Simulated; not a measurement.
# P: one atom moved over a plane, part 2 of 3

The task, for P: map the energy of atom 1 (P) over a plane.

DFT PBEsol, scalar-relativistic, plane waves, PAW. Earlier steps stand in the parts before.

## 14. At p = -0.100, q = -0.200

input.yaml reads:

```yaml
crystal:
  lattice:
    - [3.28372772, 0.0, 0.0]
    - [0.0, 34.85703099, 0.0]
    - [0.0, 0.0, 4.63208471]
  atoms:
    - { symbol: P, position: [-0.0215336606, 0.9682328385, 0.5489736167] }
    - { symbol: P, position: [0.0, 0.02973857, 0.40784928] }
    - { symbol: P, position: [0.5, 0.02973857, 0.09215072] }
    - { symbol: P, position: [0.5, 0.97026143, 0.90784928] }
basis:
  ecutwfc: 420
kpoints:
  mp_grid: { grid: [8, 1, 6] }
hamiltonian:
  xc: pbesol
scf:
  occupations: { method: gaussian, width: 0.05 }
output:
  forces: true
  stress: true
  eigenvalues: true
```

On the command line:

```
dft run input.yaml --threads 1 --pin off --max-ram 2560MiB --backend cpu --events-out ev --progress --plain --runs-dir out
```

Log, cut to the lines that bear on the results:

```text
[...]
SCF converged after 7 iterations
Free energy (F): -2959.685813 eV
[...]
E sigma→0 (E₀):  -2959.685813 eV
Fermi energy:    -3.045146 eV
[...]
--- Forces (eV/Å), atoms counted from 1 ---
  atom   1  P      0.47831865     0.49329896     1.87480229
  atom   2  P     -0.06819090    -0.41688549     0.13985001
  atom   3  P     -0.05117197     0.32235671    -0.68335673
  atom   4  P     -0.35895442    -0.39880143    -1.33132462
[...]
--- Stress (GPa, compression-positive) ---
       -0.267510      -0.085002      -0.156060
       -0.085002      -0.069796      -0.380573
       -0.156060      -0.380573      -0.896797
  P = ⅓ Tr σ = -0.4114 GPa (-4.114 kbar)
--- Band table (eV; the first three rows and the last of 26) ---
  k-point 0: bands = ["-18.2156", "-15.4886", "-12.6154", "-8.9387", "-8.2827", "-7.7675", "-6.4398", "-5.1471", "-4.3851", "-3.4240", "-2.3594", "-1.5967", "-0.4034", "0.0611"]
[...]
```

It took 21 s on 1 thread of Arm Neoverse V1, shared host; peak memory 0.56 GiB.

## 15. At p = -0.100, q = 0.000

input.yaml: that of step 14 with these lines changed.

```diff
@@ -6,3 +6,3 @@
   atoms:
-    - { symbol: P, position: [-0.0215336606, 0.9682328385, 0.5489736167] }
+    - { symbol: P, position: [-0.0215336606, 0.9682328385, 0.59215072] }
     - { symbol: P, position: [0.0, 0.02973857, 0.40784928] }
```

On the command line:

```
dft run input.yaml --threads 1 --pin off --max-ram 2560MiB --backend cpu --events-out ev --progress --plain --runs-dir out
```

Log, cut to the lines that bear on the results:

```text
Warning: RAYON_NUM_THREADS=1 ignored (pool sized by the plan → 1); use --threads N
[...]
Pseudopotentials: kind: paw
Pseudopotential: P, paw, valence charge 5, recommended cutoff 420 eV (normal), P.paw
Functional definition: PBEsol
[...]
Crystal: 4 atoms, lattice volume = 530.193 Å³
Basis set: ecut = 420 eV, 10485 PW (Γ), exchange–correlation on 48×480×64 points (8 copies of the dense FFT grid, shifted against one another)
[...]
  atom   4  P     -0.70234867    -0.18399269     0.39695642
[...]
--- Stress (GPa, compression-positive) ---
       -0.137789      -0.103027      -0.299467
       -0.103027      -0.236758      -0.001086
       -0.299467      -0.001086      -0.040892
  P = ⅓ Tr σ = -0.1385 GPa (-1.385 kbar)
--- Band table (eV; the first three rows and the last of 26) ---
  k-point 0: bands = ["-18.3803", "-16.0153", "-12.4202", "-9.0795", "-8.0127", "-7.8356", "-6.7037", "-5.2430", "-4.9637", "-3.2746", "-2.5682", "-1.8556", "-0.8005", "0.1462"]
[...]
```

Run time: 21 s. Hardware: 1 thread of Arm Neoverse V1, shared host; peak memory 0.56 GiB.

## 16. p = -0.100, q = 0.200

input.yaml: that of step 15 with these lines changed.

```diff
@@ -6,3 +6,3 @@
   atoms:
-    - { symbol: P, position: [-0.0215336606, 0.9682328385, 0.59215072] }
+    - { symbol: P, position: [-0.0215336606, 0.9682328385, 0.6353278233] }
     - { symbol: P, position: [0.0, 0.02973857, 0.40784928] }
```

On the command line:

```
dft run input.yaml --threads 1 --pin off --max-ram 2560MiB --backend cpu --events-out ev --progress --plain --runs-dir out
```

Log, cut to the lines that bear on the results:

```text
[...]
SCF converged after 8 iterations
Free energy (F): -2959.477660 eV
[...]
E sigma→0 (E₀):  -2959.477660 eV
Fermi energy:    -2.899868 eV
[...]
--- Forces (eV/Å), atoms counted from 1 ---
  atom   1  P      1.45997685     0.44347233    -3.45055233
  atom   2  P     -0.08024112    -0.51679741     0.48238824
  atom   3  P     -0.06851914    -0.07270797     0.01626095
  atom   4  P     -1.31121738     0.14604985     2.95190036
[...]
--- Stress (GPa, compression-positive) ---
        0.622745      -0.124394      -0.512381
       -0.124394      -0.378820       0.386128
       -0.512381       0.386127       0.885745
  P = ⅓ Tr σ = 0.3766 GPa (3.766 kbar)
--- Band table (eV; the first three rows and the last of 26) ---
  k-point 0: bands = ["-18.6894", "-16.4150", "-12.1419", "-9.2257", "-7.9775", "-7.6175", "-7.4000", "-5.6577", "-4.9068", "-3.1789", "-2.6817", "-2.2909", "-0.9846", "0.3799"]
[...]
```

Run time: 22 s. Hardware: 1 thread of Arm Neoverse V1, shared host; peak memory 0.56 GiB.

## 17. At p = 0.000, q = -0.100

input.yaml: that of step 16 with these lines changed.

```diff
@@ -6,3 +6,3 @@
   atoms:
-    - { symbol: P, position: [-0.0215336606, 0.9682328385, 0.6353278233] }
+    - { symbol: P, position: [0.0, 0.97026143, 0.5705621684] }
     - { symbol: P, position: [0.0, 0.02973857, 0.40784928] }
```

On the command line:

```
dft run input.yaml --threads 1 --pin off --max-ram 2560MiB --backend cpu --events-out ev --progress --plain --runs-dir out
```

Log, cut to the lines that bear on the results:

```text
[...]
SCF converged after 8 iterations
Free energy (F): -2959.860906 eV
[...]
E sigma→0 (E₀):  -2959.860906 eV
Fermi energy:    -2.883980 eV
[...]
--- Forces (eV/Å), atoms counted from 1 ---
  atom   1  P      0.00000000    -0.18586606     0.98566567
  atom   2  P      0.00000000     0.18144559     0.15854180
  atom   3  P      0.00000000     0.16052388    -0.45157440
  atom   4  P      0.00000000    -0.15611745    -0.69263255
[...]
--- Stress (GPa, compression-positive) ---
       -0.249631       0.000000       0.000000
        0.000000       0.214220      -0.183582
        0.000000      -0.183582      -0.456895
  P = ⅓ Tr σ = -0.1641 GPa (-1.641 kbar)
--- Band table (eV; the first three rows and the last of 20) ---
  k-point 0: bands = ["-18.4064", "-15.7399", "-12.7256", "-9.0658", "-8.1091", "-7.9081", "-6.6339", "-5.0253", "-4.8265", "-3.4009", "-2.3336", "-1.7277", "-0.5525", "-0.1637"]
[...]
```

It took 15 s on 1 thread of Arm Neoverse V1, shared host; peak memory 0.52 GiB.

## 18. p = 0.000, q = 0.100

input.yaml: that of step 17 with these lines changed.

```diff
@@ -6,3 +6,3 @@
   atoms:
-    - { symbol: P, position: [0.0, 0.97026143, 0.5705621684] }
+    - { symbol: P, position: [0.0, 0.97026143, 0.6137392716] }
     - { symbol: P, position: [0.0, 0.02973857, 0.40784928] }
@@ -22 +22,5 @@
   eigenvalues: true
+  write_density: true
+  write_potential: true
+  elf: true
+  volumetric_format: npy
```

On the command line:

```
dft run input.yaml --threads 1 --pin off --max-ram 2560MiB --backend cpu --events-out ev --progress --plain --runs-dir out
```

Log, cut to the lines that bear on the results:

```text
[...]
SCF converged after 7 iterations
Free energy (F): -2959.801312 eV
[...]
E sigma→0 (E₀):  -2959.801312 eV
Fermi energy:    -2.865895 eV
[...]
--- Forces (eV/Å), atoms counted from 1 ---
  atom   1  P      0.00000000     0.04302539    -1.71861165
  atom   2  P      0.00000000    -0.04730709     0.37219693
  atom   3  P      0.00000000    -0.03876056    -0.08134226
  atom   4  P      0.00000000     0.04305561     1.42774412
[...]
--- Stress (GPa, compression-positive) ---
        0.140449       0.000000       0.000000
        0.000000      -0.053965       0.182251
        0.000000       0.182250       0.436614
  P = ⅓ Tr σ = 0.1744 GPa (1.744 kbar)
--- Band table (eV; the first three rows and the last of 20) ---
  k-point 0: bands = ["-18.6196", "-16.2227", "-12.4692", "-9.2143", "-7.9856", "-7.7785", "-7.1032", "-5.4964", "-4.9396", "-3.2306", "-2.5037", "-2.0936", "-0.9171", "0.0836"]
[...]
```

Run time: 22 s. Hardware: 1 thread of Arm Neoverse V1, shared host; peak memory 0.52 GiB.

Density in a lattice plane of the grid's cell (edges 3.28 and 4.63 Å, at 0.030 of the third edge), which holds P.

Ten even steps from ' ' (0.04 e/Å³) to '@' (0.83 e/Å³):
```
      ..::==**##%%%%%%##**==::..    
        ..::--==++**++==--::..      
          ....::------::....        
              ..........            
                                    
......                          ....
----::....                  ....::--
**++==--::..              ..::--==++
%%%%##**==::..          ..::==**##%%
++**####++--::..      ..::--++####**
..::==##**++--::......::--++**##==::
  ..==####**==--::::::--==**####==..
::--**@@@@##++==------==++##@@@@**--
++**%%@@@@%%##**++++++**##%%@@@@%%**
####%%@@@@@@@@%%######%%@@@@@@@@%%##
++++**##%%@@@@%%##**##%%@@@@%%##**++
----==++##@@%%**--::--**%%@@##++==--
::::--==**%%##==..  ..==##%%**==--::
....::--++****==::..::==****++--::..
    ..::--++####**++**####++--::..  
```
Columns run along the first of these edges and rows up along the second, over one cell in 18 and 20 even steps from the bottom left corner. Atoms in the plane (fractional): P at (0.00, 0.41), P at (0.50, 0.09).

ELF in the same plane.

Ten even steps from ' ' (0.01) to '@' (0.88):
```
    ::==##%%@@@@@@@@@@@@@@%%##==::  
    ..--++##%%@@@@@@@@@@%%##++--..  
      ..::==**%%%%%%%%%%**==::..    
        ....--==++++++==--....      
::....        ..........        ....
**++==--....              ....--==++
@@%%%%**++--..          ..--++**%%%%
@@@@@@%%##++--..      ..--++##%%@@@@
@@@@@@@@%%##==::..  ..::==##%%@@@@@@
--==**%%%%##++--......--++##%%%%**==
    ..++####**==::..::==**####++..  
    ..++%%%%##++------++##%%%%++..  
    --##@@@@%%**++==++**%%@@@@##--  
::==##@@@@@@@@%%******%%@@@@@@@@##==
**##%%@@@@@@@@%%##**##%%@@@@@@@@%%##
****%%@@@@@@@@##==::==##@@@@@@@@%%**
==++**%%@@@@##--      --##@@@@%%**++
::--++##%%%%++..      ..++%%%%##++--
..::==**####++..      ..++####**==::
....--++##%%##**==--==**##%%##++--..
```
Columns run along the first of these edges and rows up along the second, over one cell in 18 and 20 even steps from the bottom left corner. Atoms in the plane (fractional): P at (0.00, 0.41), P at (0.50, 0.09).

Both are smooth fields of the valence electrons: close to the nuclei they are not physical.

Maxima of ELF outside the ion cores: 0.98 beside P, off the lines to its neighbours, 0.9 Å from P; 0.90 on the P–P line, 1.0 Å from P.

## 19. Point p = 0.100, q = -0.200

input.yaml: that of step 18 with these lines changed.

```diff
@@ -6,3 +6,3 @@
   atoms:
-    - { symbol: P, position: [0.0, 0.97026143, 0.6137392716] }
+    - { symbol: P, position: [0.0215336606, 0.9722900215, 0.5489736167] }
     - { symbol: P, position: [0.0, 0.02973857, 0.40784928] }
@@ -22,5 +22 @@
   eigenvalues: true
-  write_density: true
-  write_potential: true
-  elf: true
-  volumetric_format: npy
```

On the command line:

```
dft run input.yaml --threads 1 --pin off --max-ram 2560MiB --backend cpu --events-out ev --progress --plain --runs-dir out
```

Log, cut to the lines that bear on the results:

```text
Warning: RAYON_NUM_THREADS=1 ignored (pool sized by the plan → 1); use --threads N
[...]
Pseudopotentials: kind: paw
Pseudopotential: P, paw, valence charge 5, recommended cutoff 420 eV (normal), P.paw
Functional definition: PBEsol
[...]
Crystal: 4 atoms, lattice volume = 530.193 Å³
Basis set: ecut = 420 eV, 10485 PW (Γ), exchange–correlation on 48×480×64 points (8 copies of the dense FFT grid, shifted against one another)
[...]
  atom   4  P      0.35839846    -0.07389388    -1.42878973
[...]
--- Stress (GPa, compression-positive) ---
       -0.229100       0.052078       0.168560
        0.052078       0.882885      -0.372831
        0.168560      -0.372830      -0.755446
  P = ⅓ Tr σ = -0.0339 GPa (-0.339 kbar)
--- Band table (eV; the first three rows and the last of 26) ---
  k-point 0: bands = ["-18.4984", "-15.4558", "-13.0268", "-9.0580", "-8.2427", "-7.9286", "-6.6409", "-5.0458", "-4.3721", "-3.5345", "-2.1009", "-1.7195", "-0.5707", "-0.1507"]
[...]
```

Run time: 20 s. Hardware: 1 thread of Arm Neoverse V1, shared host; peak memory 0.55 GiB.

## 20. At p = 0.100, q = 0.000

input.yaml: that of step 19 with these lines changed.

```diff
@@ -6,3 +6,3 @@
   atoms:
-    - { symbol: P, position: [0.0215336606, 0.9722900215, 0.5489736167] }
+    - { symbol: P, position: [0.0215336606, 0.9722900215, 0.59215072] }
     - { symbol: P, position: [0.0, 0.02973857, 0.40784928] }
@@ -22 +22,5 @@
   eigenvalues: true
+  write_density: true
+  write_potential: true
+  elf: true
+  volumetric_format: npy
```

On the command line:

```
dft run input.yaml --threads 1 --pin off --max-ram 2560MiB --backend cpu --events-out ev --progress --plain --runs-dir out
```

Log, cut to the lines that bear on the results:

```text
[...]
SCF converged after 8 iterations
Free energy (F): -2959.838542 eV
[...]
E sigma→0 (E₀):  -2959.838542 eV
Fermi energy:    -2.821821 eV
[...]
--- Forces (eV/Å), atoms counted from 1 ---
  atom   1  P     -0.84377994    -0.82772961    -0.21657148
  atom   2  P      0.07305298     0.76107953     0.14347319
  atom   3  P      0.06461416    -0.00110518    -0.18475132
  atom   4  P      0.70611139     0.06777938     0.25784724
[...]
--- Stress (GPa, compression-positive) ---
       -0.086824       0.068219       0.313701
        0.068219       0.458401      -0.030489
        0.313701      -0.030489       0.073218
  P = ⅓ Tr σ = 0.1483 GPa (1.483 kbar)
--- Band table (eV; the first three rows and the last of 26) ---
  k-point 0: bands = ["-18.6193", "-15.9866", "-12.8148", "-9.1912", "-8.0790", "-7.8958", "-6.8812", "-5.2303", "-4.9083", "-3.3399", "-2.3037", "-1.9655", "-0.8571", "-0.1217"]
[...]
```

Wall time 29 s (1 thread of Arm Neoverse V1, shared host); peak memory 0.56 GiB.

Density in a lattice plane of the grid's cell (edges 3.28 and 4.63 Å, at 0.030 of the third edge), which holds P.

Values in e/Å³, 12 rows by 8 columns:
```
0.05 0.09 0.23 0.48 0.61 0.48 0.23 0.09
0.04 0.06 0.10 0.18 0.23 0.18 0.10 0.06
0.08 0.07 0.07 0.07 0.08 0.07 0.07 0.07
0.23 0.18 0.11 0.06 0.04 0.06 0.10 0.18
0.62 0.48 0.23 0.09 0.06 0.09 0.23 0.48
0.49 0.62 0.43 0.17 0.10 0.17 0.43 0.62
0.05 0.41 0.59 0.28 0.18 0.28 0.59 0.41
0.29 0.68 0.73 0.45 0.36 0.45 0.73 0.68
0.63 0.73 0.77 0.73 0.64 0.73 0.77 0.73
0.35 0.45 0.73 0.68 0.32 0.68 0.72 0.45
0.17 0.27 0.58 0.42 0.06 0.42 0.58 0.27
0.09 0.16 0.43 0.62 0.51 0.62 0.43 0.16
```
Columns run along the first of these edges and rows up along the second, over one cell in 8 and 12 even steps from the bottom left corner. Atoms in the plane (fractional): P at (0.00, 0.41), P at (0.50, 0.09).

ELF in the same plane.

Ten even steps from ' ' (0.01) to '@' (0.88):
```
    ::==##%%@@@@@@@@@@@@@@%%##==::  
    ..--++##%%@@@@@@@@@@%%##++--..  
      ..::==**##%%%%%%%%**==::..    
        ....--==++++++==--....      
......        ..........        ....
++++==--....              ....--==++
%%%%##**==::..          ..::==**##%%
@@@@@@%%##++--..      ..--++##%%@@@@
@@@@@@@@%%**==::..  ..::==##%%@@@@@@
--==**##%%##++--......--++##%%##**==
    ..++####**==::..::==**####++..  
    ..++%%%%##++------++##%%%%++..  
    --##@@@@%%**++==++**%%@@@@##--  
::==##@@@@@@@@%%******%%@@@@@@@@##==
**##%%@@@@@@@@%%##**##%%@@@@@@@@%%##
****%%@@@@@@@@##==::==##@@@@@@@@%%**
==++**%%@@@@##--      --##@@@@%%**++
::--++##%%%%++..      ..++%%%%##++--
..::==**####++..      ..++####**==::
....--++##%%##**==--==**##%%##++--..
```
Columns run along the first of these edges and rows up along the second, over one cell in 18 and 20 even steps from the bottom left corner. Atoms in the plane (fractional): P at (0.00, 0.41), P at (0.50, 0.09).

Both are smooth fields of the valence electrons: close to the nuclei they are not physical.

The highest ELF values outside the cores: 0.98 beside P, off the lines to its neighbours, 0.9 Å from P; 0.90 on the P–P line, 1.1 Å from P.

(Part 2 of 3 ends here.)
